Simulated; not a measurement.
# H4OPSb: a spread of methods and bases, part 2 of 2

Gaussian basis; the settings change from run to run.

### 6 RPA/def2-TZVPP

Options: correlated electrons set to outside_noble_gas, high accuracy.

in.yaml

```yaml
crystal:
  periodic: [false, false, false]
  atoms:
    - {symbol: O, position_ang: [-1.535169, -0.320878, -0.598610]}
    - {symbol: P, position_ang: [-0.322969, 0.647733, -1.147281]}
    - {symbol: Sb, position_ang: [1.402216, 0.664497, 0.719474]}
    - {symbol: H, position_ang: [-1.235176, -1.105814, -0.130409]}
    - {symbol: H, position_ang: [0.470043, -0.290421, -1.882486]}
    - {symbol: H, position_ang: [0.254194, 1.284095, 1.821166]}
    - {symbol: H, position_ang: [1.028061, -0.947212, 1.172345]}
basis:
  gaussian: {orbitals: def2-TZVPP}
hamiltonian: {xc: {name: HF}}
correlation: {method: rpa, electrons: outside_noble_gas}
accuracy: high
```

The run is started by

```
$ dft run in.yaml --threads 2 --pin off --events-out ev --progress --plain --max-ram 4352MiB
```

Log:

```text
Functional definition: HF
  name "HF"
  cite "Fock, Z. Phys. 61, 126 (1930) doi:10.1007/BF01340294"
  parent pbe
  exchange = exact_x
  correlation = 0
3282 factors; integrals over basis functions are off by at most 9.3e-9 eV
mean field evaluation 1: about -17881.6736 eV, gradient 3.3e1 eV
mean field evaluation 2: about -17881.8201 eV, gradient 3.3e1 eV
mean field evaluation 4: about -17884.2299 eV, gradient 3.1e0 eV
mean field evaluation 8: about -17884.2876 eV, gradient 2.3e-1 eV
mean field evaluation 16: about -17884.2881 eV, gradient 1.9e-7 eV
mean field -17884.28809718 eV, -657.2354651654 hartree, gradient 1.6e-8 eV, S^2 0.000000; 0 other end points of the search recorded, 0 dependent functions left out
15 core orbitals not correlated: weight in the atoms' cores, before any rotation towards them, 0.999 or more for the frozen orbitals, at most 0.000 for the correlated occupied ones
reference -17884.28809718 eV, -657.2354651654 hartree; 10, 10 occupied and 154, 154 virtual orbitals, 3282 factors
Total energy: -17901.61512413 eV, -657.8722216612 hartree
```

Run time: 50 s. Hardware: 2 threads of Intel Xeon at 2.50GHz, shared host; peak memory 1.1 GiB.

### 7 revPBE0/def2-SVPD

Options: multiplicity 3, restricted open-shell orbitals, a point charge of 0.50 e beside it, D3(BJ) dispersion, high accuracy.

Changes to in.yaml since step 6:

```diff
@@ -11,5 +11,5 @@
 basis:
-  gaussian: {orbitals: def2-TZVPP}
-hamiltonian: {xc: {name: HF}}
-correlation: {method: rpa, electrons: outside_noble_gas}
+  gaussian: {orbitals: def2-SVPD, point_charges: [{charge: 0.50, position_ang: [4.854, 0.154, 0.825]}]}
+magnetization: {spin_polarized: false, initial_magnetization: 2}
+hamiltonian: {xc: {name: revPBE0}, dispersion: d3bj}
 accuracy: high
```

Same command.

Log:

```text
Functional definition: revPBE0
  name "revPBE0"
  cite "Zhang & Yang, Phys. Rev. Lett. 80, 890 (1998) doi:10.1103/PhysRevLett.80.890"
  cite "Adamo & Barone, J. Chem. Phys. 110, 6158 (1999) doi:10.1063/1.478522"
  cite "Perdew, Burke & Ernzerhof, Phys. Rev. Lett. 77, 3865 (1996) doi:10.1103/PhysRevLett.77.3865"
  parameter a = 0.25
  parameter kappa = 1.245
  parameter beta = 0.06672455060314922
  exchange = (1 - a)*pbe_x(kappa = kappa, mu = beta*pi^2/3) + a*exact_x
  correlation = pbe_c(beta = beta)
2388 factors; integrals over basis functions are off by at most 3.7e-9 eV
mean field evaluation 1: about -17924.9256 eV, gradient 4.4e1 eV
mean field evaluation 2: about -17925.0358 eV, gradient 4.4e1 eV
mean field evaluation 4: about -17928.1421 eV, gradient 1.5e1 eV
mean field evaluation 8: about -17928.9956 eV, gradient 6.1e-1 eV
mean field evaluation 16: about -17929.0057 eV, gradient 1.1e-2 eV
mean field evaluation 32: about -17929.0057 eV, gradient 8.7e-7 eV
mean field evaluation 64: about -17928.6450 eV, gradient 1.7e0 eV
mean field -17929.00572854 eV, -658.8788078074 hartree, gradient 4.1e-8 eV, S^2 2.000000; 8 other end points of the search recorded, 0 dependent functions left out
reference -17929.00573326 eV, -658.8788079806 hartree; 26, 24 occupied and 85, 87 virtual orbitals, 2388 factors
Total energy: -17929.36509021 eV, -658.8920141051 hartree
```

It took 64 s on 2 threads of Intel Xeon at 2.50GHz, shared host; peak memory 0.59 GiB.

### 8 wB97X/def2-TZVPP

This run has coordinates scaled by 0.96, relativity set to none.

in.yaml

```yaml
crystal:
  periodic: [false, false, false]
  atoms:
    - {symbol: O, position_ang: [-1.473762, -0.308042, -0.574666]}
    - {symbol: P, position_ang: [-0.310050, 0.621823, -1.101390]}
    - {symbol: Sb, position_ang: [1.346128, 0.637917, 0.690695]}
    - {symbol: H, position_ang: [-1.185769, -1.061582, -0.125192]}
    - {symbol: H, position_ang: [0.451242, -0.278804, -1.807186]}
    - {symbol: H, position_ang: [0.244026, 1.232731, 1.748320]}
    - {symbol: H, position_ang: [0.986938, -0.909324, 1.125452]}
basis:
  gaussian: {orbitals: def2-TZVPP}
hamiltonian: {xc: {name: wB97X}, pseudopotentials: {relativity: none}}
```

Launched as before.

Log:

```text
Functional definition: wB97X
  name "wB97X"
  cite "Chai & Head-Gordon, J. Chem. Phys. 128, 084106 (2008) doi:10.1063/1.2834918"
  cite "Becke, J. Chem. Phys. 107, 8554 (1997) doi:10.1063/1.475007"
  parameter omega = 0.3/bohr
  parameter cx = 0.157706
  parameter cx1 = 0.726479
  parameter cx2 = 1.04760
  parameter cx3 = -5.70635
  parameter cx4 = 13.2794
  parameter css1 = -4.33879
  parameter css2 = 18.2308
  parameter css3 = -31.7430
  parameter css4 = 17.2901
  parameter cos1 = 2.37031
  parameter cos2 = -11.3995
  parameter cos3 = 6.58405
  parameter cos4 = -3.78132
  # The coefficients of nought are those of the uniform gas.
  exchange = spin_sum(e_x_unif_sr(omega)*poly(b97_u_x, 1 - cx, cx1, cx2, cx3, cx4)) + cx*exact_x_sr(omega)
      + exact_x_lr(omega)
  correlation = spin_sum(e_c_pw_same_spin*poly(b97_u_same, 1, css1, css2, css3, css4))
      + integral(e_c_pw_opposite_spin*poly(b97_u_opposite, 1, cos1, cos2, cos3, cos4))
1110 factors; their error is unknown
237 factors; integrals over basis functions are off by at most 8.3e-6 eV
mean field evaluation 1: about -17936.8594 eV, gradient 4.4e1 eV
mean field evaluation 2: about -17936.0193 eV, gradient 5.1e1 eV
mean field evaluation 4: about -17940.1181 eV, gradient 8.8e-1 eV
mean field evaluation 8: about -17940.2139 eV, gradient 1.0e-1 eV
mean field evaluation 16: about -17940.2139 eV, gradient 2.6e-5 eV
mean field -17940.21393269 eV, -659.2907017127 hartree, gradient 3.9e-5 eV, S^2 0.000000; 0 other end points of the search recorded, 0 dependent functions left out
reference -17940.21390047 eV, -659.2907005287 hartree; 25, 25 occupied and 154, 154 virtual orbitals, 1110 factors
Total energy: -17940.21390047 eV, -659.2907005287 hartree
```

It took 22 s on 2 threads of Intel Xeon at 2.50GHz, shared host; peak memory 0.37 GiB.

### 9 r2SCAN0/def2-TZVPD

Set apart from the defaults: finite nuclei, D3(BJ) dispersion.

in.yaml

```yaml
crystal:
  periodic: [false, false, false]
  atoms:
    - {symbol: O, position_ang: [-1.535169, -0.320878, -0.598610]}
    - {symbol: P, position_ang: [-0.322969, 0.647733, -1.147281]}
    - {symbol: Sb, position_ang: [1.402216, 0.664497, 0.719474]}
    - {symbol: H, position_ang: [-1.235176, -1.105814, -0.130409]}
    - {symbol: H, position_ang: [0.470043, -0.290421, -1.882486]}
    - {symbol: H, position_ang: [0.254194, 1.284095, 1.821166]}
    - {symbol: H, position_ang: [1.028061, -0.947212, 1.172345]}
basis:
  gaussian: {orbitals: def2-TZVPD, nuclear_model: gaussian}
hamiltonian: {xc: {name: r2SCAN0}, dispersion: d3bj}
```

Launched as before.

Log:

```text
Warning: the engine holds no damping parameters fitted to this dispersion correction and functional, so the run takes those fitted to r2scan0 beside the three-body term, which d3bj leaves out (hamiltonian.dispersion, under Limitations)
Functional definition: r2SCAN0
  name "r2SCAN0"
  cite "Bursch, Neugebauer, Ehlert & Grimme, J. Chem. Phys. 156, 134105 (2022) doi:10.1063/5.0086040"
  cite "Furness, Kaplan, Ning, Perdew & Sun, J. Phys. Chem. Lett. 11, 8208 (2020) doi:10.1021/acs.jpclett.0c02405"
  cite "Furness, Kaplan, Ning, Perdew & Sun, J. Phys. Chem. Lett. 11, 9248 (2020) doi:10.1021/acs.jpclett.0c03077"
  parent r2scan
  parameter a = 0.25
  parameter k0 = 0.174
  parameter k1 = 0.065
  parameter a1 = 4.9479
  exchange = (1 - a)*r2scan_x(k0 = k0, k1 = k1, a1 = a1) + a*exact_x
  correlation = r2scan_c
1163 factors; their error is unknown
mean field evaluation 1: about -17935.7980 eV, gradient 4.6e1 eV
mean field evaluation 2: about -17927.6971 eV, gradient 7.9e1 eV
mean field evaluation 4: about -17939.2546 eV, gradient 1.9e0 eV
mean field evaluation 8: about -17939.2638 eV, gradient 2.6e-2 eV
mean field evaluation 16: about -17939.4570 eV, gradient 1.4e-4 eV
mean field -17939.45695505 eV, -659.2628832975 hartree, gradient 1.0e-5 eV, S^2 0.000000; 0 other end points of the search recorded, 0 dependent functions left out
reference -17939.45696785 eV, -659.2628837678 hartree; 25, 25 occupied and 150, 150 virtual orbitals, 1163 factors
Total energy: -17939.51100566 eV, -659.2648696208 hartree
```

Run time: 13 s. Hardware: 2 threads of Intel Xeon at 2.50GHz, shared host; peak memory 0.32 GiB.

### 10 SPW92/def2-SVP

Changes to in.yaml since step 9:

```diff
@@ -11,3 +11,4 @@
 basis:
-  gaussian: {orbitals: def2-TZVPD, nuclear_model: gaussian}
-hamiltonian: {xc: {name: r2SCAN0}, dispersion: d3bj}
+  gaussian: {orbitals: def2-SVP}
+hamiltonian: {xc: {name: SPW92}}
+output: {forces: true}
```

Launched as before.

Log:

```text
Functional definition: SPW92
  name "SPW92"
  cite "Dirac, Proc. Camb. Phil. Soc. 26, 376 (1930) doi:10.1017/S0305004100016108"
  cite "Slater, Phys. Rev. 81, 385 (1951) doi:10.1103/PhysRev.81.385"
  cite "Perdew & Wang, Phys. Rev. B 45, 13244 (1992) doi:10.1103/PhysRevB.45.13244"
  exchange = slater_x
  correlation = pw_c
898 factors; their error is unknown
mean field evaluation 1: about -17869.4415 eV, gradient 4.9e1 eV
mean field evaluation 2: about -17825.8266 eV, gradient 1.5e2 eV
mean field evaluation 4: about -17873.5701 eV, gradient 8.9e0 eV
mean field evaluation 8: about -17873.8869 eV, gradient 2.0e-1 eV
mean field evaluation 16: about -17873.8715 eV, gradient 9.3e-5 eV
mean field -17873.87147215 eV, -656.8526612563 hartree, gradient 2.0e-5 eV, S^2 0.000000; 0 other end points of the search recorded, 0 dependent functions left out
the calculation of the forces begins
reference -17873.87150134 eV, -656.8526623290 hartree; 25, 25 occupied and 53, 53 virtual orbitals, 898 factors
Total energy: -17873.87150134 eV, -656.8526623290 hartree
Atom 0 at    -1.535169    -0.320878    -0.598610 Å, force    -0.508774     0.486179    -0.235043 eV/Å
Atom 1 at    -0.322969     0.647733    -1.147281 Å, force    -0.193648     0.519855     0.048395 eV/Å
Atom 2 at     1.402216     0.664497     0.719474 Å, force     0.402240     0.165539    -0.156583 eV/Å
Atom 3 at    -1.235176    -1.105814    -0.130409 Å, force     0.244179    -0.673106     0.391165 eV/Å
Atom 4 at     0.470043    -0.290421    -1.882486 Å, force     0.357856    -0.320846    -0.246577 eV/Å
Atom 5 at     0.254194     1.284095     1.821166 Å, force    -0.199834     0.057703     0.134005 eV/Å
Atom 6 at     1.028061    -0.947212     1.172345 Å, force    -0.102019    -0.235323     0.064638 eV/Å
Dipole moment:     0.195700    -0.280027     0.096130 e Å
```

Run time: 2.8 s. Hardware: 2 threads of Intel Xeon at 2.50GHz, shared host.

Largest force 0.816 eV/Å, dipole 1.70 D.

### 11 All runs side by side

```tsv
level	charge	multiplicity	geometry	functions	energy (eV)	time
PBE/ANO-RCC-VTZP	0	1	relaxed	188	-187759.213	21 s
r2SCAN50/ANO-RCC-VTZP	0	1	shaken	188	-187772.765	86 s
B97M-V/def2-TZVP	0	1	shaken	142	-17936.847	1.7 min
wB97X-V/def2-TZVPD	-1	2	relaxed, point charge	175	-17934.199	1.9 min
RPA/def2-TZVPP	0	1	relaxed	179	-17901.615	50 s
revPBE0/def2-SVPD	0	3	relaxed, point charge	111	-17929.365	64 s
wB97X/def2-TZVPP	0	1	scaled	179	-17940.214	22 s
r2SCAN0/def2-TZVPD	0	1	relaxed	175	-17939.511	13 s
SPW92/def2-SVP	0	1	relaxed	78	-17873.872	2.8 s
```

### 12 Outcome

The summary covers parts 1 to 2.

```
                                         quantity                        value
                                             runs                            9
                                         quickest        SPW92/def2-SVP, 2.8 s
                                          slowest  wB97X-V/def2-TZVPD, 1.9 min
spread of total energies, same state and geometry                  169885.3 eV
```

In words: wB97X-V/def2-TZVPD took 41 times as long as SPW92/def2-SVP. The jobs differ in tasks and options as well as level. Total energies at one charge and spin differ by 169885 eV between levels, so only differences within one level mean anything. Some of these runs are scalar-relativistic and others not, which shifts the totals of all-electron atoms past neon by eV; core potentials, where a basis has them, take the core out of the total altogether. At the PBE0-D4/def2-TZVP geometry and in the same state, runs without warnings or point charges leave forces up to 0.82 eV/Å (SPW92/def2-SVP), against 1.3 eV/Å where the atoms were moved.
